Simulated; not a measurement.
# HgTe: response to strain

HgTe is deformed so: equal xx and yy strain of -1 %. What stress and forces result, by LAPW, PAW and all-electron datasets made for the crystal?

Program: an electronic-structure code. Level of theory: DFT PBEsol, scalar-relativistic. These are calculated values, not measurements.

**1. The starting structure**

The structure is cubic, space group F-43m (No. 216). Conventional cell: a = 6.447 Å, b = 6.447 Å, c = 6.447 Å, α = 90.00°, β = 90.00°, γ = 90.00°. Around Hg (site symmetry -43m) lie 4 Te at 2.79 Å. Te (site symmetry -43m) is surrounded by 4 Hg at 2.79 Å.

Coordinates:

```xyz
2
Lattice="0.0000 3.2235 3.2235 3.2235 0.0000 3.2235 3.2235 3.2235 0.0000" Properties=species:S:1:pos:R:3 pbc="T T T"
Hg    0.0000    0.0000    0.0000
Te    4.8353    4.8353    4.8353
```

Atoms are numbered in the order of the input: Hg1, Te2.

**2. After the deformation**

Space group F-43m before, I-4m2 after.

**3. LAPW, all electrons**

input.yaml reads:

```yaml
crystal:
  lattice:
    - [0.0, 3.191265, 3.2235]
    - [3.191265, 0.0, 3.2235]
    - [3.191265, 3.191265, 0.0]
  atoms:
    - { symbol: Hg, position: [0.0, 0.0, 0.0] }
    - { symbol: Te, position: [0.75, 0.75, 0.75] }
kpoints:
  mp_grid: { grid: [9, 9, 9] }
  band_path:
    path:
      - [0.0, 0.0, 0.0]
      - [0.5, 0.0, 0.5]
      - [0.75, 0.25, 0.5]
      - [0.5, 0.5, 0.5]
      - [0.0, 0.0, 0.0]
      - [0.5, 0.5, 0.0]
      - [0.6274875, 0.6274875, 0.254975]
      - [0.3725125, 0.3725125, 0.745025]
      - [0.0, 0.0, 0.0]
    npoints: 5
scf:
  occupations: { method: fermi_dirac, width: 0.05 }
hamiltonian:
  xc: pbesol
  pseudopotentials: { kind: all_electron, lapw: { basis_error: 0.0005 } }
output:
  forces: true
  stress: true
  eigenvalues: true
```

Started as:

```sh
dft run input.yaml --threads 1 --pin off --max-ram 3072MiB --backend cpu --events-out ev --progress --plain --runs-dir out
```

What it wrote:

```text
LAPW: plane waves up to 8.645 Å⁻¹, error target 5.0e-4 eV per atom; small_component_spin mean_spin; Te in spheres of 1.370 Å, 24 of its electrons in bands, Dirac shells []; Hg in spheres of 1.403 Å, 44 of its electrons in bands, Dirac shells []
Engine: dft
Pseudopotentials: kind: all_electron
Pseudopotential: Hg, LAPW, valence charge 44, Koelling and Harmon's equation, gaussian nucleus
Pseudopotential: Te, LAPW, valence charge 24, Koelling and Harmon's equation, gaussian nucleus
Functional definition: PBEsol
  exchange = pbesol_x
  correlation = pbesol_c
Crystal: 2 atoms, lattice volume = 65.657 Å³
Basis set: ecut = 284.7654478782262 eV, 725 PW (Γ), exchange–correlation at level 2
Bands: 41, of which v1, the nominal top of the filled ones, is band 34 counted from 1 (33 counted from 0)
Symmetry: 8 space group operations
Space group: I-4m2 (ITA 119), of the structure as read, at distance tolerance 4.0e-5 Å
k-points: 75 of 729 (time reversal used)
Non-local potential: Hg, projectors of the file, none
Non-local potential: Te, projectors of the file, none
Initial density: superposition of atomic densities (chi_scale 0.1, normalization cell, long waves kept (reshape's long-wave potential 0.00 eV rms))
Initial wavefunctions: plane waves of lowest kinetic energy (no species holds an atomic orbital)
Functional: x = pbesol(κ = 0.804, μ = 0.12345679012345678), c = pbesol(β = 0.046)
iter 1 solved again at ethr=5.88e-4 eV; its pass at ethr=1.00e-1 eV (dr2=4.00e-1 eV) is discarded
SCF iter   1: F=—  HF=-718490.875558 eV  |F-HF|=—  |Δ(HF+E_count)|=         —  Δρ=1.89e-2  dr2=4.00e-1  ethr=5.88e-4  ⟨swp⟩=2.5  Hψ=19182  notcnv=0
preconditioner: auto → none  [insulator: Δε(μ)=0.646 eV  Ē_g=12.315 eV  σ=0.050 eV  W_gap=0.73  n_scr=14 (ndim 8)  ℏωp=19.4 eV  f_vac=0.319  D(μ)=0.05/eV (n_scr^D=0)  ε∞_Penn≈3.5]
iter 2 solved again at ethr=4.28e-5 eV; its pass at ethr=5.88e-4 eV (dr2=2.91e-2 eV) is discarded
SCF iter   2: F=—  HF=-718490.683636 eV  |F-HF|=—  |Δ(HF+E_count)|=   1.92e-1  Δρ=6.15e-3  dr2=2.92e-2  ethr=4.28e-5  ⟨swp⟩=2.0  Hψ=15823  notcnv=0
SCF iter   3: F=—  HF=-718490.643641 eV  |F-HF|=—  |Δ(HF+E_count)|=   4.00e-2  Δρ=3.71e-3  dr2=6.86e-3  ethr=4.28e-5  ⟨swp⟩=2.0  Hψ=9445  notcnv=0
SCF iter   4: F=—  HF=-718490.642371 eV  |F-HF|=—  |Δ(HF+E_count)|=         —  Δρ=8.74e-4  dr2=3.65e-4  ethr=1.01e-5  ⟨swp⟩=2.0  Hψ=8926  notcnv=0
the basis was enlarged: its passes take 194.6 KiB over the memory plan, 1 of 1 planned eigensolver slots
SCF iter   5: F=—  HF=-718490.642307 eV  |F-HF|=—  |Δ(HF+E_count)|=   6.43e-5  Δρ=1.13e-4  dr2=4.95e-6  ethr=5.37e-7  ⟨swp⟩=2.0  Hψ=8926  notcnv=0
SCF iter   6: F=—  HF=-718490.642311 eV  |F-HF|=—  |Δ(HF+E_count)|=   3.81e-6  Δρ=1.98e-5  dr2=2.43e-7  ethr=7.28e-9  ⟨swp⟩=2.9  Hψ=9024  notcnv=0
SCF iter   7: F=-718490.642311 eV  HF=-718490.642311 eV  |F-HF|=2.74e-8  |Δ(HF+E_count)|=   1.46e-7  Δρ=5.04e-6  dr2=1.28e-8  ethr=3.58e-10  ⟨swp⟩=3.0  Hψ=9222  notcnv=0
SCF 1 converged in 7 iterations: F = -718490.642311 eV  dr2 = 1.28e-8
NSCF: frozen V_eff on 41 k-points
SCF converged after 7 iterations
Free energy (F): -718490.642311 eV
Harris-Foulkes:  -718490.642311 eV  (|F-HF|=2.74e-8)
Internal energy: -718490.641871 eV  (E = F + TS)
E sigma→0 (E₀):  -718490.642091 eV
Entropy (-TS):   -0.000440 eV (-0.220 meV/atom)
Fermi energy:    11.271805 eV
--- Per-component energies (eV) ---
  E_band       = -6055.227636
  E_kinetic    = 805665.202759
  E_xc         = -14701.203535
  E_electrostatic = -1509454.641094  (all electrons and nuclei)
  E_smearing   = -0.000440  (= −TS)
  E_closure    = 0.000000  (closes the sum)
  E_atoms      = -718486.292521  (free atoms, spherical and without spin; not in F)
  Σ components = -718490.642311   (vs F -718490.642311, Δ=0.00e0)
  Basis errors (estimates in eV, not in F): energy 2.2e-4 per atom: plane waves 2.0e-4 (1.2e-4 summed), levels above the bands 4.4e-82, relativity 8.8e-9, radial functions 1.9e-5, core shells 1.6e-8; eigenvalues (radial functions only) 4.6e-7; not estimated: angular momenta, meshes, grids; target (lapw.basis_error) 5.0e-4; muffin-tin radii Te 1.370 Å, Hg 1.403 Å
--- Forces (eV/Å), atoms counted from 1 ---
  atom   1  Hg    -0.00000000    -0.00000000    -0.00000000
  atom   2  Te     0.00000000     0.00000000    -0.00000000
  max |Σ_I F_I| component: 8.33e-17 eV/Å
--- Stress (GPa, compression-positive) ---
        2.405090      -0.000000      -0.000000
       -0.000000       2.405090      -0.000000
       -0.000000      -0.000000       2.262441
  P = ⅓ Tr σ = 2.3575 GPa (23.575 kbar)
--- Band table (eV; the first three rows and the last of 75) ---
  k-point 0: bands = ["-333.9020", "-333.9007", "-333.9002", "-333.8991", "-333.8991", "-148.0043", "-103.8614", "-98.1092", "-98.1077", "-98.1077", "-81.8220", "-81.8220", "-81.8210", "-81.8205", "-81.8203", "-81.8203", "-81.8194", "-52.2632", "-52.2631", "-52.2631", "-25.5576", "-25.5576", "-25.5561", "-25.5482", "-25.5464", "-1.0190", "3.6994", "3.7019", "3.7019", "4.2670", "4.2750", "10.4780", "11.1864", "11.2237", "11.2237", "15.3606", "15.3606", "15.3607", "17.4952", "20.8257", "20.8698"]
  k-point 1: bands = ["-333.9020", "-333.9007", "-333.9002", "-333.8991", "-333.8991", "-148.0043", "-103.8614", "-98.1092", "-98.1077", "-98.1077", "-81.8220", "-81.8220", "-81.8210", "-81.8205", "-81.8203", "-81.8203", "-81.8194", "-52.2632", "-52.2631", "-52.2631", "-25.5576", "-25.5576", "-25.5561", "-25.5481", "-25.5463", "-0.9536", "3.7176", "3.7205", "3.7224", "4.2652", "4.2726", "9.4921", "11.0454", "11.0735", "11.8063", "15.2469", "15.5582", "15.5609", "18.3243", "19.9713", "20.0683"]
  k-point 2: bands = ["-333.9020", "-333.9007", "-333.9002", "-333.8991", "-333.8991", "-148.0043", "-103.8614", "-98.1092", "-98.1077", "-98.1077", "-81.8220", "-81.8220", "-81.8210", "-81.8205", "-81.8203", "-81.8203", "-81.8194", "-52.2632", "-52.2631", "-52.2631", "-25.5577", "-25.5575", "-25.5561", "-25.5481", "-25.5463", "-0.7808", "3.7619", "3.7649", "3.8130", "4.2654", "4.2707", "8.0920", "10.7030", "10.7382", "12.0519", "15.7744", "15.9420", "15.9538", "18.8797", "19.6559", "19.6994"]
  k-point 74: bands = ["-333.9020", "-333.9007", "-333.9002", "-333.8991", "-333.8991", "-148.0043", "-103.8614", "-98.1092", "-98.1077", "-98.1077", "-81.8220", "-81.8220", "-81.8210", "-81.8205", "-81.8203", "-81.8203", "-81.8194", "-52.2634", "-52.2631", "-52.2631", "-25.5572", "-25.5571", "-25.5570", "-25.5482", "-25.5458", "-0.1953", "3.8828", "4.0568", "4.0778", "4.3294", "4.7819", "5.5481", "8.5806", "8.9127", "13.2546", "13.9325", "18.8409", "19.5639", "19.9720", "21.7477", "22.7724"]
```

Wall time 47 s (1 thread of Intel Xeon 6975P-C (Granite Rapids), shared host); peak memory 0.57 GiB.

In short: pressure 2.36 GPa; no gap.

**4. PAW on the default files**

input.yaml reads:

```yaml
crystal:
  lattice:
    - [0.0, 3.191265, 3.2235]
    - [3.191265, 0.0, 3.2235]
    - [3.191265, 3.191265, 0.0]
  atoms:
    - { symbol: Hg, position: [0.0, 0.0, 0.0] }
    - { symbol: Te, position: [0.75, 0.75, 0.75] }
kpoints:
  mp_grid: { grid: [9, 9, 9] }
scf:
  occupations: { method: fermi_dirac, width: 0.05 }
hamiltonian:
  xc: pbesol
  pseudopotentials: { kind: paw }
output:
  forces: true
  stress: true
  eigenvalues: true
  efg: { contact_densities: true }
```

Started as:

```sh
dft run input.yaml --threads 1 --pin off --max-ram 3072MiB --backend cpu --events-out ev --progress --plain --runs-dir out
```

What it wrote:

```text
Te, Hg: output.efg is read without spin–orbit coupling, which moves field gradients at and beside such atoms by some per cent and up to a factor of two; PAW files take it under magnetization.noncollinear and magnetization.spin_orbit
Engine: dft
Pseudopotentials: kind: paw
Pseudopotential: Hg, paw, valence charge 20, recommended cutoff 420 eV (normal)
Pseudopotential: Te, paw, valence charge 16, recommended cutoff 420 eV (normal)
Functional definition: PBEsol
  exchange = pbesol_x
  correlation = pbesol_c
Crystal: 2 atoms, lattice volume = 65.657 Å³
Basis set: ecut = 420 eV, 1259 PW (Γ), exchange–correlation on 64×64×64 points (8 copies of the dense FFT grid, shifted against one another)
Bands: 22, of which v1, the nominal top of the filled ones, is band 18 counted from 1 (17 counted from 0)
Symmetry: 8 space group operations
Space group: I-4m2 (ITA 119), of the structure as read, at distance tolerance 4.0e-5 Å
k-points: 75 of 729 (time reversal used)
Non-local potential: Hg, projectors of the file, l = 0: 3, l = 1: 2, l = 2: 2, l = 3: 1
Non-local potential: Te, projectors of the file, l = 0: 2, l = 1: 2, l = 2: 2, l = 3: 2
PAW form: soft (Blöchl's): semilocal exchange-correlation on the pseudo side does not see the compensation charge
PAW frozen core: Hg, regenerated for the run's functional, and the local potential with it (the file was generated under x = pbe(κ = 0.804, μ = 0.2195149727645171), c = pbe(β = 0.06672455060314922))
PAW frozen core: Te, regenerated for the run's functional, and the local potential with it (the file was generated under x = pbe(κ = 0.804, μ = 0.2195149727645171), c = pbe(β = 0.06672455060314922))
PAW one-centre angular grid: Hg, 590 points (default); XC on 64 Gauss nodes
PAW one-centre angular grid: Te, 590 points (default); XC on 64 Gauss nodes
Initial density: superposition of atomic densities (neutral atoms: chi_scale 0, normalization atom), corrected by the library's trained network
Initial wavefunctions: pseudopotential atomic-orbital guess
Functional: x = pbesol(κ = 0.804, μ = 0.12345679012345678), c = pbesol(β = 0.046)
SCF iter   1: F=—  HF=-20569.793259 eV  |F-HF|=—  |Δ(HF+E_count)|=         —  Δρ=2.74e-3  dr2=7.64e-3  ethr=1.77e-3  ⟨swp⟩=6.1  Hψ=7863  notcnv=0
preconditioner: auto → none  [insulator: Δε(μ)=0.571 eV  Ē_g=10.670 eV  σ=0.050 eV  W_gap=0.72  n_scr=14 (ndim 8)  ℏωp=19.4 eV  f_vac=0.176  D(μ)=0.04/eV (n_scr^D=0)  ε∞_Penn≈4.3]
SCF iter   2: F=—  HF=-20569.790945 eV  |F-HF|=—  |Δ(HF+E_count)|=   2.31e-3  Δρ=8.45e-4  dr2=2.95e-4  ethr=2.12e-5  ⟨swp⟩=3.0  Hψ=3695  notcnv=0
SCF iter   3: F=—  HF=-20569.791145 eV  |F-HF|=—  |Δ(HF+E_count)|=   2.00e-4  Δρ=3.94e-4  dr2=6.11e-5  ethr=8.19e-7  ⟨swp⟩=2.4  Hψ=2138  notcnv=0
SCF iter   4: F=—  HF=-20569.791216 eV  |F-HF|=—  |Δ(HF+E_count)|=   7.09e-5  Δρ=1.53e-4  dr2=1.98e-5  ethr=1.70e-7  ⟨swp⟩=2.0  Hψ=2326  notcnv=0
SCF iter   5: F=—  HF=-20569.791212 eV  |F-HF|=—  |Δ(HF+E_count)|=   4.09e-6  Δρ=2.10e-5  dr2=1.85e-7  ethr=5.49e-8  ⟨swp⟩=2.0  Hψ=2251  notcnv=0
SCF iter   6: F=-20569.791212 eV  HF=-20569.791212 eV  |F-HF|=2.01e-9  |Δ(HF+E_count)|=   3.01e-7  Δρ=4.52e-6  dr2=1.08e-8  ethr=2.78e-10  ⟨swp⟩=6.8  Hψ=7300  notcnv=0
SCF 1 converged in 6 iterations: F = -20569.791212 eV  dr2 = 1.08e-8
SCF converged after 6 iterations
Free energy (F): -20569.791212 eV
Harris-Foulkes:  -20569.791212 eV  (|F-HF|=2.01e-9)
Internal energy: -20569.790772 eV  (E = F + TS)
E sigma→0 (E₀):  -20569.790992 eV
Entropy (-TS):   -0.000440 eV (-0.220 meV/atom)
Fermi energy:    9.107364 eV
--- Per-component energies (eV) ---
  E_band       = -764.027021
  E_kinetic    = 785.383434
  E_local      = -4747.482225  (includes V_loc(G=0)·N_el)
  E_nonlocal   = -231.766037
  E_hartree    = 2309.688612
  E_xc         = -342.547252
  E_vxc        = -366.206825  (∫ρ·V_xc dr)
  E_paw        = -14385.229103  (= ΣΔE_a)
  E_vpaw       = -823.341620  (= ΣTr[D̂ρ^β])
  E_aug_tail   = 0.000696  (compensation charges beyond the density's cutoff)
  E_ewald      = -3958.542364
  E_core_change = 0.703466  (= ΣΔE_core)
  E_smearing   = -0.000440  (= −TS)
  E_closure    = 0.000000  (closes the sum)
  Σ components = -20569.791212   (vs F -20569.791212, Δ=0.00e0)
--- Forces (eV/Å), atoms counted from 1 ---
  atom   1  Hg     0.00000000    -0.00000000     0.00000000
  atom   2  Te    -0.00000000    -0.00000000    -0.00000000
  max |Σ_I F_I| component: 6.59e-17 eV/Å
--- Stress (GPa, compression-positive) ---
        2.395407       0.000000      -0.000000
        0.000000       2.395407      -0.000000
       -0.000000      -0.000000       2.252584
  P = ⅓ Tr σ = 2.3478 GPa (23.478 kbar)
--- PAW observables at the nuclei: V_zz in 10²¹ V/m², potentials from the cell's mean, atoms counted from 1 ---
  atom   1  Hg V_zz =    -0.556007   η = 0.0000   by run symmetry: allowed
            electrostatic potential = -16788.982604 V   contact ρ = 14111580.893092 e/Å³
  atom   2  Te V_zz =    +0.532081   η = 0.0000   by run symmetry: allowed
            electrostatic potential = -8647.944672 V   contact ρ = 1466651.755025 e/Å³
--- Band table (eV; the first three rows and the last of 75) ---
  k-point 0: bands = ["-106.0253", "-54.4259", "-54.4258", "-54.4258", "-27.7275", "-27.7275", "-27.7258", "-27.7182", "-27.7162", "-3.1840", "1.5359", "1.5385", "1.5385", "2.1038", "2.1118", "8.3135", "9.0219", "9.0592", "9.0592", "13.1968", "13.1968", "13.1970"]
  k-point 1: bands = ["-106.0253", "-54.4259", "-54.4258", "-54.4258", "-27.7275", "-27.7274", "-27.7259", "-27.7182", "-27.7162", "-3.1185", "1.5542", "1.5571", "1.5590", "2.1020", "2.1094", "7.3277", "8.8810", "8.9091", "9.6417", "13.0831", "13.3944", "13.3970"]
  k-point 2: bands = ["-106.0253", "-54.4259", "-54.4258", "-54.4258", "-27.7276", "-27.7274", "-27.7258", "-27.7181", "-27.7161", "-2.9457", "1.5985", "1.6015", "1.6496", "2.1022", "2.1075", "5.9278", "8.5386", "8.5738", "9.8875", "13.6100", "13.7780", "13.7898"]
  k-point 74: bands = ["-106.0253", "-54.4260", "-54.4258", "-54.4258", "-27.7271", "-27.7270", "-27.7268", "-27.7183", "-27.7157", "-2.3602", "1.7192", "1.8936", "1.9147", "2.1663", "2.6185", "3.3840", "6.4164", "6.7484", "11.0905", "11.7687", "16.6752", "17.3987"]
```

Wall time 6 s (1 thread of Intel Xeon 6975P-C (Granite Rapids), shared host); peak memory 0.53 GiB.

In short: pressure 2.35 GPa; no gap; Vzz Hg1 -0.56 (η = 0.00), Te2 0.53 (η = 0.00) (10²¹ V/m²).

(Part 1 of 2 ends here.)
